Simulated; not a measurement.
# HfBi3O: what a guessed cell relaxes into, part 2 of 3

Aim: relax a trial structure of HfBi3O and see where it ends.

DFT PBE, scalar-relativistic, plane waves, PAW.

## (3) Coarse relaxation

File input.yaml:

```yaml
crystal:
  lattice:
    - [4.71320532, 0.0, 0.0]
    - [0.0, 4.71320532, 0.0]
    - [0.0, 0.0, 4.71320532]
  atoms:
    - { symbol: Hf, position: [0.0, 0.0, 0.0] }
    - { symbol: Bi, position: [0.5, 0.0, 0.0] }
    - { symbol: Bi, position: [0.0, 0.5, 0.0] }
    - { symbol: Bi, position: [0.0, 0.0, 0.5] }
    - { symbol: O, position: [0.5, 0.5, 0.5] }
basis:
  ecutwfc: 420
kpoints:
  mp_grid: { grid: [4, 4, 4] }
hamiltonian:
  xc: pbe
scf:
  occupations: { method: gaussian, width: 0.1 }
  lower_state_search: "off"
output:
  forces: true
  stress: true
  eigenvalues: true
relax:
  adjacent_minimum: "off"
  f_tol: 0.04
  max_steps: 70
  cell: { stress_tol: 0.4 }
```

Run with:

```console
dft run input.yaml --threads 1 --pin off --max-ram 2560MiB --backend cpu --events-out ev --progress --plain --runs-dir out
```

What it wrote:

```text
Warning: RAYON_NUM_THREADS=1 ignored (pool sized by the plan → 1); use --threads N
Engine: dft, aarch64-unknown-linux-gnu
Pseudopotentials: kind: paw
Pseudopotential: Hf, paw, valence charge 26, recommended cutoff 420 eV (normal), Hf.paw
Pseudopotential: Bi, paw, valence charge 15, recommended cutoff 420 eV (normal), Bi.paw
Pseudopotential: O, paw, valence charge 6, recommended cutoff 420 eV (normal), O.paw
Functional definition: PBE
  parameter kappa = 0.804
  parameter beta = 0.06672455060314922
  exchange = pbe_x(kappa = kappa, mu = beta*pi^2/3)
  correlation = pbe_c(beta = beta)
Crystal: 5 atoms, lattice volume = 104.701 Å³
Basis set: ecut = 420 eV, 2103 PW (Γ), exchange–correlation on 64×64×64 points (8 copies of the dense FFT grid, shifted against one another)
Bands: 47, of which v1, the nominal top of the filled ones, is band 39 counted from 1 (38 counted from 0)
Symmetry: 48 space group operations
Space group: Pm-3m (ITA 221), of the structure as read, at distance tolerance 4.7e-5 Å
k-points: 10 of 64
Non-local potential: Hf, projectors of the file, l = 0: 3, l = 1: 2, l = 2: 2, l = 3: 3
Non-local potential: Bi, projectors of the file, l = 0: 2, l = 1: 2, l = 2: 2, l = 3: 2
Non-local potential: O, projectors of the file, l = 0: 2, l = 1: 2, l = 2: 1
PAW form: soft (Blöchl's): semilocal exchange-correlation on the pseudo side does not see the compensation charge
PAW one-centre angular grid: Hf, 590 points (default); XC on 64 Gauss nodes
PAW one-centre angular grid: Bi, 590 points (default); XC on 64 Gauss nodes
PAW one-centre angular grid: O, 110 points (default); XC on 64 Gauss nodes
Initial density: superposition of atomic densities (neutral atoms: chi_scale 0, normalization atom), corrected by the library's trained network
Initial wavefunctions: pseudopotential atomic-orbital guess
Functional: x = pbe(κ = 0.804, μ = 0.2195149727645171), c = pbe(β = 0.06672455060314922)
SCF iter   1: F=—  HF=-53464.450528 eV  |F-HF|=—  |Δ(HF+E_count)|=         —  Δρ=3.45e-2  dr2=2.18e0  ethr=1.77e-3  ⟨swp⟩=7.3  Hψ=2023  notcnv=0  defer=2
preconditioner: auto → Resta (q_TF=auto, 2.592 Å⁻¹)  ε∞=3.6  [insulator: Δε(μ)=0.589 eV  Ē_g=19.522 eV  σ=0.100 eV  W_gap=0.84  n_scr=26 (ndim 8)  ℏωp=31.4 eV  f_vac=0.005  D(μ)=0.68/eV (n_scr^D=0)  ε∞_Penn≈3.6]
SCF iter   2: F=—  HF=-53464.187698 eV  |F-HF|=—  |Δ(HF+E_count)|=   2.63e-1  Δρ=1.16e-2  dr2=3.61e-1  ethr=1.77e-3  ⟨swp⟩=2.0  Hψ=599  notcnv=0  defer=14
SCF iter   3: F=—  HF=-53464.148783 eV  |F-HF|=—  |Δ(HF+E_count)|=   3.89e-2  Δρ=7.61e-3  dr2=7.38e-2  ethr=4.69e-4  ⟨swp⟩=2.0  Hψ=495  notcnv=0  defer=18
SCF iter   4: F=—  HF=-53464.146464 eV  |F-HF|=—  |Δ(HF+E_count)|=   2.32e-3  Δρ=2.83e-3  dr2=1.79e-2  ethr=9.59e-5  ⟨swp⟩=2.1  Hψ=727  notcnv=0  defer=14
SCF iter   5: F=—  HF=-53464.145162 eV  |F-HF|=—  |Δ(HF+E_count)|=   1.30e-3  Δρ=2.69e-3  dr2=1.62e-2  ethr=2.32e-5  ⟨swp⟩=1.9  Hψ=504  notcnv=0  defer=14
SCF iter   6: F=—  HF=-53464.143688 eV  |F-HF|=—  |Δ(HF+E_count)|=   1.47e-3  Δρ=2.27e-4  dr2=4.62e-5  ethr=2.10e-5  ⟨swp⟩=1.7  Hψ=459  notcnv=0  defer=14
SCF iter   7: F=—  HF=-53464.143656 eV  |F-HF|=—  |Δ(HF+E_count)|=   3.23e-5  Δρ=4.90e-5  dr2=2.91e-6  ethr=5.99e-8  ⟨swp⟩=2.1  Hψ=842  notcnv=0  defer=14
SCF iter   8: F=—  HF=-53464.143631 eV  |F-HF|=—  |Δ(HF+E_count)|=   2.46e-5  Δρ=6.66e-5  dr2=9.12e-6  ethr=3.78e-9  ⟨swp⟩=2.6  Hψ=856  notcnv=0  defer=14
SCF iter   9: F=—  HF=-53464.143631 eV  |F-HF|=—  |Δ(HF+E_count)|=   6.48e-7  Δρ=1.05e-5  dr2=1.79e-7  ethr=3.78e-9  ⟨swp⟩=2.0  Hψ=481  notcnv=0  defer=14
SCF iter  10: F=-53464.143631 eV  HF=-53464.143631 eV  |F-HF|=2.74e-9  |Δ(HF+E_count)|=   1.56e-8  Δρ=1.74e-6  dr2=3.43e-9  ethr=1.30e-10  ⟨swp⟩=10.2  Hψ=1798  notcnv=0
SCF 1 converged in 10 iterations: F = -53464.143631 eV  dr2 = 3.43e-9
relax step   1: F+E_penalty+E_count = -53464.14363081 eV  Δ(F+E_penalty+E_count) = +0.000e0 eV  max|allowed force component| = 6.037e-29 eV/Å  Δτ_max = 0.0000 Å  P = +59.539 GPa  Ω = 104.701 Å³  (10 SCF iters, dr2 threshold 1.00e-7 eV, accepted)
Crystal: 5 atoms, lattice volume = 120.772 Å³
Basis set: ecut = 420 eV, 2373 PW (Γ), exchange–correlation on 64×64×64 points (8 copies of the dense FFT grid, shifted against one another)
Initial density: handed on by an earlier stage of this run
Initial wavefunctions: those handed on with the density
SCF iter   1: F=—  HF=-53469.266960 eV  |F-HF|=—  |Δ(HF+E_count)|=         —  Δρ=3.44e-2  dr2=4.28e0  ethr=3.10e-3  ⟨swp⟩=8.4  Hψ=2113  notcnv=0
preconditioner: auto → Resta (q_TF=auto, 2.531 Å⁻¹)  ε∞=3.4  [insulator: Δε(μ)=0.208 eV  Ē_g=18.839 eV  σ=0.100 eV  W_gap=0.66  n_scr=26 (ndim 8)  ℏωp=29.3 eV  f_vac=0.030  D(μ)=0.65/eV (n_scr^D=0)  ε∞_Penn≈3.4]
SCF iter   2: F=—  HF=-53470.041951 eV  |F-HF|=—  |Δ(HF+E_count)|=   7.75e-1  Δρ=1.27e-1  dr2=3.41e1  ethr=3.10e-3  ⟨swp⟩=3.0  Hψ=846  notcnv=0  defer=23  recentre
preconditioner: auto → LDOS  [metal: Δε(μ)=0.042 eV  Ē_g=17.825 eV  σ=0.100 eV  W_gap=0.23  n_scr=26 (ndim 8)  ℏωp=28.1 eV  f_vac=0.028  D(μ)=11.16/eV (n_scr^D=146)  β→1.0]
SCF iter   3: F=—  HF=-53468.884185 eV  |F-HF|=—  |Δ(HF+E_count)|=    1.16e0  Δρ=2.29e-2  dr2=2.02e0  ethr=3.10e-3  ⟨swp⟩=2.5  Hψ=819  notcnv=0  defer=15
SCF iter   4: F=—  HF=-53468.562669 eV  |F-HF|=—  |Δ(HF+E_count)|=   3.22e-1  Δρ=5.77e-3  dr2=6.98e-2  ethr=2.62e-3  ⟨swp⟩=2.2  Hψ=625  notcnv=0  defer=23
SCF iter   5: F=—  HF=-53468.561564 eV  |F-HF|=—  |Δ(HF+E_count)|=   1.11e-3  Δρ=7.40e-3  dr2=1.28e-1  ethr=9.06e-5  ⟨swp⟩=2.0  Hψ=855  notcnv=0  defer=23
SCF iter   6: F=—  HF=-53468.553223 eV  |F-HF|=—  |Δ(HF+E_count)|=   8.34e-3  Δρ=1.53e-3  dr2=6.60e-3  ethr=9.06e-5  ⟨swp⟩=2.0  Hψ=517  notcnv=0  defer=23
SCF iter   7: F=—  HF=-53468.552790 eV  |F-HF|=—  |Δ(HF+E_count)|=   4.33e-4  Δρ=1.74e-4  dr2=3.98e-5  ethr=8.57e-6  ⟨swp⟩=1.9  Hψ=472  notcnv=0  defer=23
SCF iter   8: F=—  HF=-53468.553111 eV  |F-HF|=—  |Δ(HF+E_count)|=   3.20e-4  Δρ=1.93e-4  dr2=8.65e-5  ethr=5.17e-8  ⟨swp⟩=2.0  Hψ=855  notcnv=0  defer=23
SCF iter   9: F=—  HF=-53468.553110 eV  |F-HF|=—  |Δ(HF+E_count)|=   1.20e-6  Δρ=1.88e-4  dr2=9.17e-5  ethr=5.17e-8  ⟨swp⟩=2.0  Hψ=630  notcnv=0  defer=23
SCF iter  10: F=—  HF=-53468.553106 eV  |F-HF|=—  |Δ(HF+E_count)|=   3.51e-6  Δρ=5.86e-5  dr2=9.26e-6  ethr=5.17e-8  ⟨swp⟩=1.0  Hψ=447  notcnv=0  defer=23
SCF iter  11: F=—  HF=-53468.553106 eV  |F-HF|=—  |Δ(HF+E_count)|=   2.93e-7  Δρ=1.96e-5  dr2=1.11e-6  ethr=1.20e-8  ⟨swp⟩=1.0  Hψ=447  notcnv=0  defer=23
SCF iter  12: F=-53468.553106 eV  HF=-53468.553106 eV  |F-HF|=1.37e-8  |Δ(HF+E_count)|=   3.49e-8  Δρ=1.96e-6  dr2=1.32e-8  ethr=6.49e-10  ⟨swp⟩=11.6  Hψ=2090  notcnv=0
SCF 2 converged in 12 iterations: F = -53468.553106 eV  dr2 = 1.32e-8
relax step   2: F+E_penalty+E_count = -53468.55310568 eV  Δ(F+E_penalty+E_count) = -4.409e0 eV  max|allowed force component| = 5.135e-29 eV/Å  Δτ_max = 0.0000 Å  P = +31.322 GPa  Ω = 120.772 Å³  energy of the carried Pulay correction = -1.751e-2 eV  (12 SCF iters, dr2 threshold 5.00e-7 eV, accepted)
Crystal: 5 atoms, lattice volume = 138.102 Å³
Basis set: ecut = 420 eV, 2721 PW (Γ), exchange–correlation on 64×64×64 points (8 copies of the dense FFT grid, shifted against one another)
SCF iter   1: F=—  HF=-53471.556643 eV  |F-HF|=—  |Δ(HF+E_count)|=         —  Δρ=3.48e-2  dr2=4.85e0  ethr=3.10e-3  ⟨swp⟩=8.8  Hψ=2060  notcnv=0
preconditioner: auto → LDOS  [insulator: Δε(μ)=0.393 eV  Ē_g=17.201 eV  σ=0.100 eV  W_gap=0.83  n_scr=32 (ndim 8)  ℏωp=26.2 eV  f_vac=0.052  D(μ)=1.49/eV (n_scr^D=6)  ε∞_Penn≈3.3  β→1.0]
SCF iter   2: F=—  HF=-53472.502290 eV  |F-HF|=—  |Δ(HF+E_count)|=   9.46e-1  Δρ=8.68e-2  dr2=2.57e1  ethr=3.10e-3  ⟨swp⟩=3.2  Hψ=1061  notcnv=0  defer=20  recentre
SCF iter   3: F=—  HF=-53470.963911 eV  |F-HF|=—  |Δ(HF+E_count)|=    1.54e0  Δρ=1.61e-2  dr2=9.59e-1  ethr=3.10e-3  ⟨swp⟩=3.2  Hψ=845  notcnv=0  defer=20
SCF iter   4: F=—  HF=-53470.897122 eV  |F-HF|=—  |Δ(HF+E_count)|=   6.68e-2  Δρ=5.51e-3  dr2=7.27e-2  ethr=1.25e-3  ⟨swp⟩=2.1  Hψ=660  notcnv=0  defer=21
SCF iter   5: F=—  HF=-53470.894380 eV  |F-HF|=—  |Δ(HF+E_count)|=   2.74e-3  Δρ=5.15e-3  dr2=7.47e-2  ethr=9.44e-5  ⟨swp⟩=2.0  Hψ=586  notcnv=0  defer=21
SCF iter   6: F=—  HF=-53470.892662 eV  |F-HF|=—  |Δ(HF+E_count)|=   1.72e-3  Δρ=2.62e-3  dr2=2.10e-2  ethr=9.44e-5  ⟨swp⟩=1.0  Hψ=449  notcnv=0  defer=21
SCF iter   7: F=—  HF=-53470.891215 eV  |F-HF|=—  |Δ(HF+E_count)|=   1.45e-3  Δρ=1.14e-3  dr2=3.78e-3  ethr=2.72e-5  ⟨swp⟩=2.0  Hψ=649  notcnv=0  defer=21
SCF iter   8: F=—  HF=-53470.891143 eV  |F-HF|=—  |Δ(HF+E_count)|=   7.25e-5  Δρ=4.88e-4  dr2=7.08e-4  ethr=4.91e-6  ⟨swp⟩=1.4  Hψ=456  notcnv=0  defer=21
SCF iter   9: F=—  HF=-53470.891126 eV  |F-HF|=—  |Δ(HF+E_count)|=   1.71e-5  Δρ=1.13e-4  dr2=4.25e-5  ethr=9.20e-7  ⟨swp⟩=1.0  Hψ=449  notcnv=0  defer=21
SCF iter  10: F=—  HF=-53470.892137 eV  |F-HF|=—  |Δ(HF+E_count)|=   1.01e-3  Δρ=8.92e-6  dr2=1.52e-7  ethr=6.49e-10  ⟨swp⟩=12.4  Hψ=2829  notcnv=0
SCF iter  11: F=-53470.892137 eV  HF=-53470.892137 eV  |F-HF|=2.47e-8  |Δ(HF+E_count)|=  8.22e-10  Δρ=3.55e-6  dr2=2.58e-8  ethr=1.97e-10  ⟨swp⟩=3.0  Hψ=1796  notcnv=0
SCF 3 converged in 11 iterations: F = -53470.892137 eV  dr2 = 2.58e-8
relax step   3: F+E_penalty+E_count = -53470.89213692 eV  Δ(F+E_penalty+E_count) = -2.339e0 eV  max|allowed force component| = 1.040e-28 eV/Å  Δτ_max = 0.0000 Å  P = +13.748 GPa  Ω = 138.102 Å³  energy of the carried Pulay correction = -3.382e-2 eV  (11 SCF iters, dr2 threshold 5.00e-7 eV, accepted)
[... 15 lines left out ...]
relax step   4: F+E_penalty+E_count = -53471.72239567 eV  Δ(F+E_penalty+E_count) = -8.303e-1 eV  max|allowed force component| = 1.127e-28 eV/Å  Δτ_max = 0.0000 Å  P = +2.477 GPa  Ω = 155.503 Å³  energy of the carried Pulay correction = -4.805e-2 eV  (10 SCF iters, dr2 threshold 5.00e-7 eV, accepted)
[... 12 lines left out ...]
relax step   5: F+E_penalty+E_count = -53471.75474847 eV  Δ(F+E_penalty+E_count) = -3.235e-2 eV  max|allowed force component| = 1.922e-29 eV/Å  Δτ_max = 0.0000 Å  P = +0.132 GPa  Ω = 159.926 Å³  energy of the carried Pulay correction = -5.138e-2 eV  (7 SCF iters, dr2 threshold 5.00e-7 eV, accepted)
[... 13 lines left out ...]
relax step   6: F+E_penalty+E_count = -53472.15184670 eV  Δ(F+E_penalty+E_count) = -3.971e-1 eV  max|allowed force component| = 2.030e-29 eV/Å  Δτ_max = 0.0000 Å  P = +3.452 GPa  Ω = 159.926 Å³  stress off target by 3.45e0 GPa  SCF on the basis re-selected at this cell (its energy is not comparable with the rows above)  (8 SCF iters)
[... 13 lines left out ...]
relax step   7: F+E_penalty+E_count = -53472.24498186 eV  Δ(F+E_penalty+E_count) = -9.314e-2 eV  max|allowed force component| = 7.131e-29 eV/Å  Δτ_max = 0.0000 Å  P = +1.249 GPa  Ω = 166.726 Å³  energy of the carried Pulay correction = -4.948e-3 eV  (7 SCF iters, dr2 threshold 5.00e-7 eV, accepted)
[... 12 lines left out ...]
relax step   8: F+E_penalty+E_count = -53472.25844982 eV  Δ(F+E_penalty+E_count) = -1.347e-2 eV  max|allowed force component| = 2.424e-29 eV/Å  Δτ_max = 0.0000 Å  P = +0.036 GPa  Ω = 171.207 Å³  energy of the carried Pulay correction = -9.055e-3 eV  (7 SCF iters, dr2 threshold 5.00e-7 eV, accepted)
iter 1 solved again at ethr=9.63e-7 eV; its pass at ethr=3.10e-3 eV (dr2=7.41e-4 eV) is discarded
SCF iter   1: F=—  HF=-53472.262650 eV  |F-HF|=—  |Δ(HF+E_count)|=         —  Δρ=4.47e-4  dr2=1.05e-4  ethr=9.63e-7  ⟨swp⟩=3.0  Hψ=2850  notcnv=0
preconditioner: auto → LDOS  [metal: Δε(μ)=0.078 eV  Ē_g=16.530 eV  σ=0.100 eV  W_gap=0.41  n_scr=32 (ndim 8)  ℏωp=23.6 eV  f_vac=0.073  D(μ)=7.95/eV (n_scr^D=80)  β→1.0]
SCF iter   2: F=—  HF=-53472.267278 eV  |F-HF|=—  |Δ(HF+E_count)|=   4.63e-3  Δρ=2.29e-4  dr2=1.18e-4  ethr=1.37e-7  ⟨swp⟩=2.0  Hψ=684  notcnv=0
SCF iter   3: F=—  HF=-53472.267242 eV  |F-HF|=—  |Δ(HF+E_count)|=   3.65e-5  Δρ=7.17e-5  dr2=1.08e-5  ethr=1.37e-7  ⟨swp⟩=2.0  Hψ=541  notcnv=0
SCF iter   4: F=—  HF=-53472.267227 eV  |F-HF|=—  |Δ(HF+E_count)|=   1.50e-5  Δρ=4.48e-5  dr2=4.37e-6  ethr=1.41e-8  ⟨swp⟩=2.0  Hψ=642  notcnv=0
SCF iter   5: F=—  HF=-53472.267224 eV  |F-HF|=—  |Δ(HF+E_count)|=   3.27e-6  Δρ=7.73e-6  dr2=1.64e-7  ethr=5.68e-9  ⟨swp⟩=2.0  Hψ=540  notcnv=0
SCF iter   6: F=—  HF=-53472.267224 eV  |F-HF|=—  |Δ(HF+E_count)|=   4.96e-8  Δρ=1.78e-6  dr2=6.00e-9  ethr=2.13e-10  ⟨swp⟩=1.3  Hψ=483  notcnv=0
SCF iter   7: F=-53472.267224 eV  HF=-53472.267224 eV  |F-HF|=3.78e-10  |Δ(HF+E_count)|=  5.09e-11  Δρ=6.52e-7  dr2=8.05e-10  ethr=4.16e-12  ⟨swp⟩=6.7  Hψ=1899  notcnv=0
SCF 9 converged in 7 iterations: F = -53472.267224 eV  dr2 = 8.05e-10
relax step   9: F+E_penalty+E_count = -53472.26722365 eV  Δ(F+E_penalty+E_count) = -8.774e-3 eV  max|allowed force component| = 6.548e-30 eV/Å  Δτ_max = 0.0000 Å  P = +0.035 GPa  Ω = 171.207 Å³  stress off target by 3.48e-2 GPa  SCF on the basis re-selected at this cell (its energy is not comparable with the rows above)  (7 SCF iters)
basis re-selected at this cell: Δ(F+E_penalty+E_count) = -8.774e-3 eV, ΔP = -0.002 GPa vs the last step (what re-selecting the basis moved, of the pressure what is left beyond the Pulay correction that the steps carried, after the strain that the cell walked since its last selection, with what the two solves' SCF thresholds leave and, on support functions, any second-order correction that the steps lacked; it is no measure of the basis error at this ecutwfc). This SCF's stress stands 3.48e-2 GPa from its target on what of the cell is left free (relax.cell.stress_tol is 4.00e-1 GPa) and its largest allowed force component is 6.55e-30 eV/Å (relax.f_tol is 4.00e-2 eV/Å): within both
SCF converged after 7 iterations
Free energy (F): -53472.267224 eV
Harris-Foulkes:  -53472.267224 eV  (|F-HF|=3.78e-10)
Internal energy: -53472.227385 eV  (E = F + TS)
E sigma→0 (E₀):  -53472.247304 eV
Entropy (-TS):   -0.039838 eV (-7.968 meV/atom)
Fermi energy:    7.298618 eV
--- Per-component energies (eV) ---
  E_band       = -709.161549
  E_kinetic    = 1499.145141
  E_local      = -14388.367924  (includes V_loc(G=0)·N_el)
  E_nonlocal   = 482.457282
  E_hartree    = 5977.322442
  E_xc         = -821.746821
  E_vxc        = -785.207799  (∫ρ·V_xc dr)
  E_paw        = -39075.357101  (= ΣΔE_a)
  E_vpaw       = 528.164237  (= ΣTr[D̂ρ^β])
  E_aug_tail   = 0.000922  (compensation charges beyond the density's cutoff)
  E_ewald      = -7145.681326
  E_smearing   = -0.039838  (= −TS)
  E_closure    = 0.000000  (closes the sum)
  Σ components = -53472.267224   (vs F -53472.267224, Δ=0.00e0)
--- Forces (eV/Å), atoms counted from 1 ---
  atom   1  Hf     0.00000000     0.00000000     0.00000000
  atom   2  Bi    -0.00000000    -0.00000000     0.00000000
  atom   3  Bi    -0.00000000    -0.00000000    -0.00000000
  atom   4  Bi     0.00000000     0.00000000    -0.00000000
  atom   5  O      0.00000000     0.00000000    -0.00000000
  max |Σ_I F_I| component: 9.33e-30 eV/Å
--- Stress (GPa, compression-positive) ---
        0.034829       0.000000      -0.000000
        0.000000       0.034829       0.000000
       -0.000000       0.000000       0.034829
  P = ⅓ Tr σ = 0.0348 GPa (0.348 kbar)
--- Band table (eV; the first three rows and the last of 10) ---
  k-point 0: bands = ["-54.4100", "-23.1936", "-23.1936", "-23.1936", "-15.5298", "-15.5298", "-15.5105", "-15.5105", "-15.5105", "-15.4960", "-15.4724", "-15.4532", "-15.4532", "-15.4346", "-15.4346", "-15.4346", "-15.3585", "-15.3585", "-15.3585", "-7.5253", "-4.3825", "-4.3825", "-4.3825", "-4.3753", "-4.3753", "-4.3753", "-4.3730", "-4.3723", "-2.8713", "-2.8713", "4.7880", "4.7880", "4.7880", "7.1142", "7.1142", "7.1142", "7.9284", "7.9284", "7.9284", "8.3053", "8.3053", "8.3053", "9.3382", "9.3382", "9.3382", "10.6596", "10.8471"]
  k-point 1: bands = ["-54.4100", "-23.2113", "-23.1941", "-23.1941", "-15.5295", "-15.5254", "-15.5102", "-15.5102", "-15.5100", "-15.5001", "-15.4668", "-15.4531", "-15.4351", "-15.4226", "-15.4226", "-15.4188", "-15.3686", "-15.3686", "-15.3585", "-7.5222", "-4.4030", "-4.3820", "-4.3820", "-4.3752", "-4.3744", "-4.3744", "-4.3729", "-4.1809", "-2.9323", "-2.8630", "4.5329", "4.9820", "4.9820", "6.6519", "6.6519", "6.7933", "7.2491", "7.2491", "7.6114", "7.6774", "8.3167", "8.7405", "8.7405", "10.1559", "10.1559", "10.8455", "10.8723"]
  k-point 2: bands = ["-54.4099", "-23.2288", "-23.1946", "-23.1946", "-15.5292", "-15.5183", "-15.5099", "-15.5099", "-15.5095", "-15.5069", "-15.4659", "-15.4531", "-15.4355", "-15.3971", "-15.3971", "-15.3923", "-15.3923", "-15.3798", "-15.3585", "-7.5192", "-4.4035", "-4.3817", "-4.3817", "-4.3752", "-4.3734", "-4.3734", "-4.3729", "-3.9737", "-3.0205", "-2.8547", "4.1861", "5.4327", "5.4327", "5.8008", "5.8008", "6.5402", "6.9806", "7.2473", "7.2473", "7.3491", "8.3284", "8.7291", "8.7291", "10.8842", "10.8915", "10.9286", "10.9286"]
  k-point 9: bands = ["-54.4095", "-23.2308", "-23.2308", "-23.2308", "-15.5220", "-15.5216", "-15.5216", "-15.5216", "-15.5035", "-15.5035", "-15.3978", "-15.3978", "-15.3978", "-15.3844", "-15.3844", "-15.3844", "-15.3783", "-15.3783", "-15.3783", "-7.5136", "-4.4024", "-4.4024", "-4.4024", "-4.3727", "-4.3717", "-4.3717", "-4.3717", "-2.9406", "-2.9406", "-2.9406", "2.1207", "4.3087", "4.3087", "4.3087", "5.1958", "5.1958", "7.2727", "7.2727", "7.2727", "9.8624", "9.8624", "9.8624", "10.7122", "10.7122", "10.7122", "12.2049", "13.3943"]
--- Relaxed structure (7 steps of the walk, 7 accepted, 2 SCFs on fresh bases) ---
  F+E_penalty+E_count = -53472.26722365 eV   max|allowed force component| = 6.548e-30 eV/Å   (the final SCF, on the basis selected at the relaxed cell)
  cell:  # Å, volume = 171.2071 Å³
    - [5.552738541470714, 2.5704143137980686e-33, -6.676557140542417e-33]
    - [-5.110735972215088e-34, 5.552738541470714, 0.0]
    - [-1.1812370325575044e-32, 0.0, 5.552738541470714]
  atoms:
    - { symbol: Hf, position: [1.4631727647959107e-38, -1.3301567121525154e-39, 7.980942404898962e-39] }
    - { symbol: Bi, position: [0.5, -2.0417910386109717e-37, -9.843162042746565e-38] }
    - { symbol: Bi, position: [4.655549485431249e-39, 0.5, 6.118722350823124e-38] }
    - { symbol: Bi, position: [5.786183078671663e-38, -4.456026100325968e-38, 0.5] }
    - { symbol: O, position: [0.5, 0.5, 0.5] }
```

It took 46 s on 1 thread of Arm Neoverse V2, shared host; peak memory 0.45 GiB.

Step by step:

| step | energy from step 1 (eV/cell) | largest force component (eV/Å) | pressure (GPa) | volume (Å³) |
| --- | --- | --- | --- | --- |
| 1 | 0.0000 | 0.0000 | 59.54 | 104.70 |
| 2 | -4.4095 | 0.0000 | 31.32 | 120.77 |
| 3 | -6.7485 | 0.0000 | 13.75 | 138.10 |
| 4 | -7.5788 | 0.0000 | 2.48 | 155.50 |
| 5 | -7.6111 | 0.0000 | 0.13 | 159.93 |
| 6 | -8.0082 | 0.0000 | 3.45 | 159.93 |
| 7 | -8.1014 | 0.0000 | 1.25 | 166.73 |
| 8 | -8.1148 | 0.0000 | 0.04 | 171.21 |
| 9 | -8.1236 | 0.0000 | 0.03 | 171.21 |

Step 1 is the start. Steps 6, 9 each repeat the geometry before them on a plane-wave basis chosen anew, so the energy can jump there without any move.

|  | before | after | change |
| --- | --- | --- | --- |
| a (Å) | 4.713 | 5.553 | +17.8 % |
| b (Å) | 4.713 | 5.553 | +17.8 % |
| c (Å) | 4.713 | 5.553 | +17.8 % |
| volume (Å³/atom) | 20.94 | 34.24 | +63.5 % |
| shortest distance (Å) | 2.357 | 2.776 | +17.8 % |
| space group (0.01 Å) | Pm-3m | Pm-3m | same |

Forces and stress were held to the start's 48 operations: a distortion of lower symmetry was not tested.

(Part 2 of 3 ends here.)
